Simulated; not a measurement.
# NbH2: one atom moved over a plane

Aim: for NbH2, map the energy of atom 1 (Nb) over a plane.

Program: an electronic-structure code. Level of theory: DFT r2SCAN, scalar-relativistic, plane waves, PAW. These are calculated values, not measurements.

## 1. The structure to begin with

Symmetry: Fm-3m, No. 225, cubic system. Conventional cell: a = 4.563 Å, b = 4.563 Å, c = 4.563 Å, α = 90.00°, β = 90.00°, γ = 90.00°. Around Nb (site symmetry m-3m) lie 8 H at 1.98 Å. H (site symmetry -43m) has 4 Nb at 1.98 Å in its first shell of neighbours.

Structure file:

```
Nb H
1.0
     0.00000    2.28150    2.28150
     2.28150    0.00000    2.28150
     2.28150    2.28150    0.00000
Nb H
1 2
Direct
  0.00000 0.00000 0.00000
  0.25000 0.25000 0.25000
  0.75000 0.75000 0.75000
```

No relaxation comes first: the listed cell is the starting point.

## 2. The reference cell

Reference values: F = -4596.3359 eV; pressure -1.91 GPa; largest force 0.000 eV/Å; gap on the mesh none (metal). It was computed beforehand with the settings of the runs below.

## 3. The scan: one atom moved over a plane

Atom 1 (Nb) is moved by p along (1.000, 0.000, 0.000) and q along (0.000, 0.000, 1.000) (Å), all else fixed; its images in the other cells move with it. Points alike by symmetry are run once.

## 4. At p = -0.300, q = -0.300

The input, input.yaml:

```yaml
crystal:
  lattice:
    - [0.0, 2.2815, 2.2815]
    - [2.2815, 0.0, 2.2815]
    - [2.2815, 2.2815, 0.0]
  atoms:
    - { symbol: Nb, position: [0.0, -0.1314924392, 0.0] }
    - { symbol: H, position: [0.25, 0.25, 0.25] }
    - { symbol: H, position: [0.75, 0.75, 0.75] }
basis:
  ecutwfc: 500
kpoints:
  mp_grid: { grid: [18, 18, 18] }
hamiltonian:
  xc: r2scan
scf:
  occupations: { method: gaussian, width: 0.15 }
output:
  forces: true
  stress: true
  eigenvalues: true
  write_density: true
  write_potential: true
  elf: true
  volumetric_format: npy
```

Started as:

```console
$ dft run input.yaml --threads 1 --pin off --max-ram 2560MiB --backend cpu --events-out ev --progress --plain --runs-dir out
```

Log, cut to the lines that bear on the results:

```text
Warning: RAYON_NUM_THREADS=1 ignored (pool sized by the plan → 1); use --threads N
[...]
Pseudopotentials: kind: paw
Pseudopotential: Nb, paw, valence charge 13, recommended cutoff 500 eV (meta_gga), Nb.paw
Pseudopotential: H, paw, valence charge 1, recommended cutoff 500 eV (meta_gga), H.paw
Functional definition: r2SCAN
[...]
Crystal: 3 atoms, lattice volume = 23.752 Å³
Basis set: ecut = 500 eV, 609 PW (Γ), exchange–correlation on 96×96×96 points (64 copies of the dense FFT grid, shifted against one another)
Bands: 12, of which v1, the nominal top of the filled ones, is band 8 counted from 1 (7 counted from 0)
Symmetry: 4 space group operations
Space group: Imm2 (ITA 44), of the structure as read, at distance tolerance 2.9e-5 Å
k-points: 865 of 5832 (time reversal used)
[...]
SCF iter   1: F=—  HF=-4595.406364 eV  |F-HF|=—  |Δ(HF+E_count)|=         —  Δρ=9.69e-3  dr2=1.26e-2  dr2_τ=2.82e-2  ethr=1.77e-3  ⟨swp⟩=5.1  Hψ=62342  notcnv=0
[...]
SCF iter   6: F=-4595.404172 eV  HF=-4595.404172 eV  |F-HF|=2.77e-9  |Δ(HF+E_count)|=   6.73e-7  Δρ=1.61e-5  dr2=4.04e-8  dr2_τ=1.08e-8  ethr=6.67e-10  ⟨swp⟩=8.3  Hψ=73456  notcnv=0
[...]
SCF converged after 6 iterations
Free energy (F): -4595.404172 eV
[...]
E sigma→0 (E₀):  -4595.398490 eV
Entropy (-TS):   -0.011363 eV (-3.788 meV/atom)
Fermi energy:    15.057550 eV
[...]
--- Forces (eV/Å), atoms counted from 1 ---
  atom   1  Nb     3.67317726     0.00000000     3.67317726
  atom   2  H     -1.83649382     1.77622421    -1.83649382
  atom   3  H     -1.83649382    -1.77622421    -1.83649382
[...]
--- Stress (GPa, compression-positive) ---
        6.793567       0.000000      12.709450
        0.000000      20.129635       0.000000
       12.709450       0.000000       6.793567
  P = ⅓ Tr σ = 11.2389 GPa (112.389 kbar)
--- Band table (eV; the first three rows and the last of 865) ---
  k-point 0: bands = ["-42.1141", "-17.2242", "-17.2204", "-17.1318", "4.0518", "10.3901", "13.8751", "13.9592", "16.3870", "16.4166", "18.0382", "26.4135"]
[...]
```

It took 65 s on 1 thread of Arm Neoverse V1, shared host; peak memory 0.68 GiB.

The maps below are laid out on this run's own conventional cell (a, b, c = 3.227, 4.563, 3.227 Å).

Density in a lattice plane of the grid's cell (edges 4.56 and 3.23 Å, at 0.000 of the third edge), which holds Nb and H.

Ten even steps from '0' (0.10 e/Å³) to '9' (5.06 e/Å³):
```
999631000000000000013699
899731000000000000013799
998621000000000000012689
876321000000000000012367
433211110000000001111233
111112211000000011221111
000012321000000012321000
000012211000000011211000
000000100000000000100000
000000000000000000000000
000000000000000000000000
211000000000000000000011
553200000000000000000235
997420000000000000002479
```
Columns run along the first of these edges and rows up along the second, over one cell in 24 and 14 even steps from the bottom left corner. Atoms in the plane (fractional): Nb at (0.00, 0.87), H at (0.25, 0.50), H at (0.75, 0.50).

ELF in the same plane.

Values, 8 rows by 12 columns:
```
0.05 0.65 0.69 0.17 0.18 0.25 0.26 0.25 0.18 0.17 0.69 0.65
0.65 0.75 0.48 0.23 0.36 0.25 0.17 0.25 0.36 0.24 0.47 0.75
0.58 0.43 0.44 0.89 0.85 0.42 0.18 0.42 0.85 0.89 0.46 0.43
0.15 0.30 0.92 0.99 0.96 0.51 0.22 0.51 0.96 0.98 0.91 0.31
0.28 0.42 0.83 0.95 0.83 0.41 0.28 0.41 0.82 0.95 0.83 0.42
0.16 0.14 0.24 0.45 0.44 0.36 0.35 0.36 0.44 0.46 0.24 0.14
0.63 0.46 0.15 0.15 0.31 0.39 0.41 0.39 0.31 0.15 0.14 0.46
0.69 0.79 0.55 0.15 0.24 0.35 0.38 0.35 0.24 0.15 0.56 0.78
```
Columns run along the first of these edges and rows up along the second, over one cell in 12 and 8 even steps from the bottom left corner. Atoms in the plane (fractional): Nb at (0.00, 0.87), H at (0.25, 0.50), H at (0.75, 0.50).

Both are smooth fields of the valence electrons: close to the nuclei they are not physical.

Outside the cores ELF peaks at 0.99 at H.

## 5. p = -0.300, q = 0.000

Changes to input.yaml since step 4:

```diff
@@ -6,3 +6,3 @@
   atoms:
-    - { symbol: Nb, position: [0.0, -0.1314924392, 0.0] }
+    - { symbol: Nb, position: [0.0657462196, -0.0657462196, -0.0657462196] }
     - { symbol: H, position: [0.25, 0.25, 0.25] }
@@ -21,5 +21 @@
   eigenvalues: true
-  write_density: true
-  write_potential: true
-  elf: true
-  volumetric_format: npy
```

Started as:

```console
$ dft run input.yaml --threads 1 --pin off --max-ram 2560MiB --backend cpu --events-out ev --progress --plain --runs-dir out
```

Log, cut to the lines that bear on the results:

```text
[...]
SCF converged after 6 iterations
Free energy (F): -4595.966120 eV
[...]
E sigma→0 (E₀):  -4595.960748 eV
Entropy (-TS):   -0.010744 eV (-3.581 meV/atom)
Fermi energy:    15.157289 eV
[...]
--- Forces (eV/Å), atoms counted from 1 ---
  atom   1  Nb     2.55915471    -0.00000000     0.00000000
  atom   2  H     -1.27945862     0.00000000     0.00000000
  atom   3  H     -1.27945862     0.00000000    -0.00000000
[...]
--- Stress (GPa, compression-positive) ---
       -0.983911       0.000000       0.000000
        0.000000       6.640512       0.000000
        0.000000       0.000000       6.640512
  P = ⅓ Tr σ = 4.0990 GPa (40.990 kbar)
--- Band table (eV; the first three rows and the last of 480) ---
  k-point 0: bands = ["-42.1037", "-17.1642", "-17.1642", "-17.1477", "3.9734", "11.1890", "13.9173", "13.9173", "16.4293", "16.5382", "16.7669", "27.1378"]
[...]
```

Wall time 26 s (1 thread of Arm Neoverse V1, shared host); peak memory 0.53 GiB.

## 6. At p = -0.300, q = -0.150

Changes to input.yaml since step 5:

```diff
@@ -6,3 +6,3 @@
   atoms:
-    - { symbol: Nb, position: [0.0657462196, -0.0657462196, -0.0657462196] }
+    - { symbol: Nb, position: [0.0328731098, -0.0986193294, -0.0328731098] }
     - { symbol: H, position: [0.25, 0.25, 0.25] }
```

Started as:

```console
$ dft run input.yaml --threads 1 --pin off --max-ram 2560MiB --backend cpu --events-out ev --progress --plain --runs-dir out
```

Log, cut to the lines that bear on the results:

```text
Warning: RAYON_NUM_THREADS=1 ignored (pool sized by the plan → 1); use --threads N
[...]
[... 4 set-up lines as earlier in the session ...]
[...]
Crystal: 3 atoms, lattice volume = 23.752 Å³
Basis set: ecut = 500 eV, 609 PW (Γ), exchange–correlation on 96×96×96 points (64 copies of the dense FFT grid, shifted against one another)
Bands: 12, of which v1, the nominal top of the filled ones, is band 8 counted from 1 (7 counted from 0)
Symmetry: 2 space group operations
Space group: Cm (ITA 8), of the structure as read, at distance tolerance 2.9e-5 Å
k-points: 1550 of 5832 (time reversal used)
[...]
SCF iter   1: F=—  HF=-4595.827046 eV  |F-HF|=—  |Δ(HF+E_count)|=         —  Δρ=9.55e-3  dr2=1.29e-2  dr2_τ=2.39e-2  ethr=1.77e-3  ⟨swp⟩=5.1  Hψ=110485  notcnv=0
[...]
SCF iter   6: F=-4595.823926 eV  HF=-4595.823926 eV  |F-HF|=1.30e-8  |Δ(HF+E_count)|=   5.42e-7  Δρ=1.70e-5  dr2=4.44e-8  dr2_τ=9.97e-9  ethr=6.67e-10  ⟨swp⟩=4.9  Hψ=91755  notcnv=0
[...]
SCF converged after 6 iterations
Free energy (F): -4595.823926 eV
[...]
E sigma→0 (E₀):  -4595.818496 eV
Entropy (-TS):   -0.010859 eV (-3.620 meV/atom)
Fermi energy:    15.134235 eV
[...]
--- Forces (eV/Å), atoms counted from 1 ---
  atom   1  Nb     2.86033908     0.00000000     1.89062634
  atom   2  H     -1.43006223     0.83790448    -0.94523860
  atom   3  H     -1.43006223    -0.83790448    -0.94523860
[...]
--- Stress (GPa, compression-positive) ---
        1.003905       0.000000       6.716961
        0.000000      10.111425       0.000000
        6.716962       0.000000       6.727734
  P = ⅓ Tr σ = 5.9477 GPa (59.477 kbar)
--- Band table (eV; the first three rows and the last of 1550) ---
  k-point 0: bands = ["-42.1060", "-17.1864", "-17.1781", "-17.1367", "3.9954", "10.9596", "13.8937", "13.9272", "16.4247", "16.5076", "17.1279", "26.8644"]
[...]
```

It took 83 s on 1 thread of Arm Neoverse V1, shared host; peak memory 0.97 GiB.

## 7. At p = -0.150, q = 0.000

Changes to input.yaml since step 6:

```diff
@@ -6,3 +6,3 @@
   atoms:
-    - { symbol: Nb, position: [0.0328731098, -0.0986193294, -0.0328731098] }
+    - { symbol: Nb, position: [0.0328731098, -0.0328731098, -0.0328731098] }
     - { symbol: H, position: [0.25, 0.25, 0.25] }
```

Started as:

```console
$ dft run input.yaml --threads 1 --pin off --max-ram 2560MiB --backend cpu --events-out ev --progress --plain --runs-dir out
```

Log, cut to the lines that bear on the results:

```text
Warning: RAYON_NUM_THREADS=1 ignored (pool sized by the plan → 1); use --threads N
[...]
[... 4 set-up lines as earlier in the session ...]
[...]
Crystal: 3 atoms, lattice volume = 23.752 Å³
Basis set: ecut = 500 eV, 609 PW (Γ), exchange–correlation on 96×96×96 points (64 copies of the dense FFT grid, shifted against one another)
Bands: 12, of which v1, the nominal top of the filled ones, is band 8 counted from 1 (7 counted from 0)
Symmetry: 8 space group operations
Space group: I4mm (ITA 107), of the structure as read, at distance tolerance 2.9e-5 Å
k-points: 480 of 5832 (time reversal used)
[...]
SCF iter   1: F=—  HF=-4596.253325 eV  |F-HF|=—  |Δ(HF+E_count)|=         —  Δρ=8.73e-3  dr2=1.07e-2  dr2_τ=1.99e-2  ethr=1.77e-3  ⟨swp⟩=5.1  Hψ=33735  notcnv=0
[...]
SCF iter   6: F=-4596.247267 eV  HF=-4596.247267 eV  |F-HF|=2.80e-8  |Δ(HF+E_count)|=   4.33e-7  Δρ=1.56e-5  dr2=3.86e-8  dr2_τ=6.97e-9  ethr=6.67e-10  ⟨swp⟩=7.0  Hψ=28795  notcnv=0
[...]
SCF converged after 6 iterations
Free energy (F): -4596.247267 eV
[...]
E sigma→0 (E₀):  -4596.241979 eV
Entropy (-TS):   -0.010576 eV (-3.525 meV/atom)
Fermi energy:    15.237644 eV
[...]
--- Forces (eV/Å), atoms counted from 1 ---
  atom   1  Nb     1.20195963    -0.00000000     0.00000000
  atom   2  H     -0.60082746     0.00000000     0.00000000
  atom   3  H     -0.60082746     0.00000000    -0.00000000
[...]
--- Stress (GPa, compression-positive) ---
       -1.653183       0.000000       0.000000
        0.000000       0.292848       0.000000
        0.000000       0.000000       0.292848
  P = ⅓ Tr σ = -0.3558 GPa (-3.558 kbar)
--- Band table (eV; the first three rows and the last of 480) ---
  k-point 0: bands = ["-42.0940", "-17.1399", "-17.1399", "-17.1352", "3.9249", "12.4286", "13.8691", "13.8691", "15.2326", "16.5418", "16.5624", "27.6557"]
[...]
```

Run time: 26 s. Hardware: 1 thread of Arm Neoverse V1, shared host; peak memory 0.53 GiB.

## 8. Point p = -0.150, q = -0.150

Changes to input.yaml since step 7:

```diff
@@ -6,3 +6,3 @@
   atoms:
-    - { symbol: Nb, position: [0.0328731098, -0.0328731098, -0.0328731098] }
+    - { symbol: Nb, position: [0.0, -0.0657462196, 0.0] }
     - { symbol: H, position: [0.25, 0.25, 0.25] }
```

Started as:

```console
$ dft run input.yaml --threads 1 --pin off --max-ram 2560MiB --backend cpu --events-out ev --progress --plain --runs-dir out
```

Log, cut to the lines that bear on the results:

```text
Warning: RAYON_NUM_THREADS=1 ignored (pool sized by the plan → 1); use --threads N
[...]
[... 4 set-up lines as earlier in the session ...]
[...]
Crystal: 3 atoms, lattice volume = 23.752 Å³
Basis set: ecut = 500 eV, 609 PW (Γ), exchange–correlation on 96×96×96 points (64 copies of the dense FFT grid, shifted against one another)
Bands: 12, of which v1, the nominal top of the filled ones, is band 8 counted from 1 (7 counted from 0)
[... 2 set-up lines as earlier in the session ...]
k-points: 865 of 5832 (time reversal used)
[...]
SCF iter   1: F=—  HF=-4596.148746 eV  |F-HF|=—  |Δ(HF+E_count)|=         —  Δρ=8.91e-3  dr2=1.11e-2  dr2_τ=2.09e-2  ethr=1.77e-3  ⟨swp⟩=5.0  Hψ=60951  notcnv=0
[...]
SCF iter   6: F=-4596.143467 eV  HF=-4596.143467 eV  |F-HF|=3.28e-8  |Δ(HF+E_count)|=   4.65e-7  Δρ=1.60e-5  dr2=3.65e-8  dr2_τ=6.47e-9  ethr=6.67e-10  ⟨swp⟩=7.1  Hψ=52338  notcnv=0
[...]
SCF converged after 6 iterations
Free energy (F): -4596.143467 eV
[...]
E sigma→0 (E₀):  -4596.138190 eV
Entropy (-TS):   -0.010554 eV (-3.518 meV/atom)
Fermi energy:    15.212189 eV
[...]
--- Forces (eV/Å), atoms counted from 1 ---
  atom   1  Nb     1.39903102     0.00000000     1.39903102
  atom   2  H     -0.69941242     0.39106143    -0.69941242
  atom   3  H     -0.69941242    -0.39106143    -0.69941242
[...]
--- Stress (GPa, compression-positive) ---
        0.494702       0.000000       3.479860
        0.000000       2.812709       0.000000
        3.479860       0.000000       0.494702
  P = ⅓ Tr σ = 1.2674 GPa (12.674 kbar)
--- Band table (eV; the first three rows and the last of 865) ---
  k-point 0: bands = ["-42.0971", "-17.1572", "-17.1499", "-17.1308", "3.9452", "11.9240", "13.8619", "13.8830", "15.8586", "16.5269", "16.5392", "27.3382"]
[...]
```

Run time: 46 s. Hardware: 1 thread of Arm Neoverse V1, shared host; peak memory 0.69 GiB.

## 9. All points together

Energy above the undisturbed cell in eV/cell; points alike by symmetry are filled in, and a dash was not computed:

```
 p \ q  -0.300  -0.150  0.000  0.150  0.300
-0.300   0.932   0.512  0.370  0.512  0.932
-0.150   0.512   0.192  0.089  0.192  0.512
 0.000   0.370   0.089  0.000  0.089  0.370
 0.150   0.512   0.192  0.089  0.192  0.512
 0.300   0.932   0.512  0.370  0.512  0.932
```

Pressure in GPa:

```csv
p \ q,-0.300,-0.150,0.000,0.150,0.300
-0.300,11.2,5.9,4.1,5.9,11.2
-0.150,5.9,1.3,-0.4,1.3,5.9
0.000,4.1,-0.4,-1.9,-0.4,4.1
0.150,5.9,1.3,-0.4,1.3,5.9
0.300,11.2,5.9,4.1,5.9,11.2
```

## 10. What came out

| quantity | value |
| --- | --- |
| highest point | 0.932 eV/cell at (p, q) = (-0.300, -0.300) |
| lowest point away from the origin | 0.089 eV/cell at (-0.150, 0.000) |

What this shows: No computed point lies below the origin. 
